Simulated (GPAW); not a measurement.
Here is a GPAW 26.7.0 calculation.

File run.py:

```python
from ase import Atoms
from ase.eos import EquationOfState
from ase.io import Trajectory
from ase.units import GPa
from gpaw import GPAW, PW, setup_paths

setup_paths.insert(0, '.')

atoms = Atoms(['Pb', 'Pb', 'Te', 'S'],
              cell=[[2.2219760738, 1.2828584843, 7.2598916063],
                    [-2.2219760738, 1.2828584843, 7.2598916063],
                    [0.0, -2.5657169687, 7.2598916063]],
              scaled_positions=[[0.258288, 0.258288, 0.258288],
                                [0.741712, 0.741712, 0.741712],
                                [0.5, 0.5, 0.5],
                                [0.0, 0.0, 0.0]],
              pbc=True)

traj = Trajectory('eos.traj', 'w')
volumes, energies = [], []
for x in [0.94, 0.96, 0.98, 1.0, 1.02, 1.04, 1.06]:
    a = atoms.copy()
    a.set_cell(atoms.cell * x**(1 / 3), scale_atoms=True)
    calc = GPAW(mode=PW(600),
                xc='PBEsol',
                kpts={'size': (5, 5, 5), 'gamma': True},
                occupations={'name': 'fermi-dirac', 'width': 0.05},
                nbands=33,
                convergence={'density': 1e-05, 'energy': 1e-05},
                maxiter=150,
                txt=f'eos-{x:.2f}.txt')
    a.calc = calc
    energies.append(a.get_potential_energy(force_consistent=True))
    volumes.append(a.get_volume())
    p = -a.get_stress()[:3].mean() / GPa
    calc.write(f'eos-{x:.2f}.gpw')
    traj.write(a)
    print(f'{x:.2f} {volumes[-1]:10.4f} A^3 {energies[-1]:14.6f} eV {p:9.3f} GPa', flush=True)

v0, e0, B = EquationOfState(volumes, energies, eos='birchmurnaghan').fit()
print(f'V0 = {v0:.4f} A^3, E0 = {e0:.6f} eV, B0 = {B / GPa:.2f} GPa')
```

Potentials or basis: PAW data sets generated in the run's folder for this functional, pw.

Command:

```console
$ gpaw-setup -f PBEsol Pb S Te
$ OMP_NUM_THREADS=1 python run.py
```

Predict the bulk modulus at fixed shape and positions.

52 GPa (rough).

What does it give for the equilibrium volume?

29.16 Å³/atom (rough: see the caveat).

Energy against volume, from the lowest point:
```
volume (Å³/atom)  energy (meV/atom)
          29.179               0.00
          29.800               2.16
          30.420               8.13
          31.041              17.49
          31.662              29.87
          32.283              44.95
          32.904              62.42
```

Caveat: the minimum lies near or beyond the end of the volumes run; the cell was scaled at fixed shape and fractional positions, which overstates the stiffness of a crystal with free parameters, most of all of layers and chains; the program warned that so skewed a cell can give wrong results. The run has no spin-orbit coupling, so splittings on Pb, Te are missing.

Cost: a run of the PBEsol equation of state behind this (4 atoms in its input) took 7.2 min (wall time) on one thread of Intel Xeon 6975P-C (Granite Rapids). The host was shared with other jobs.
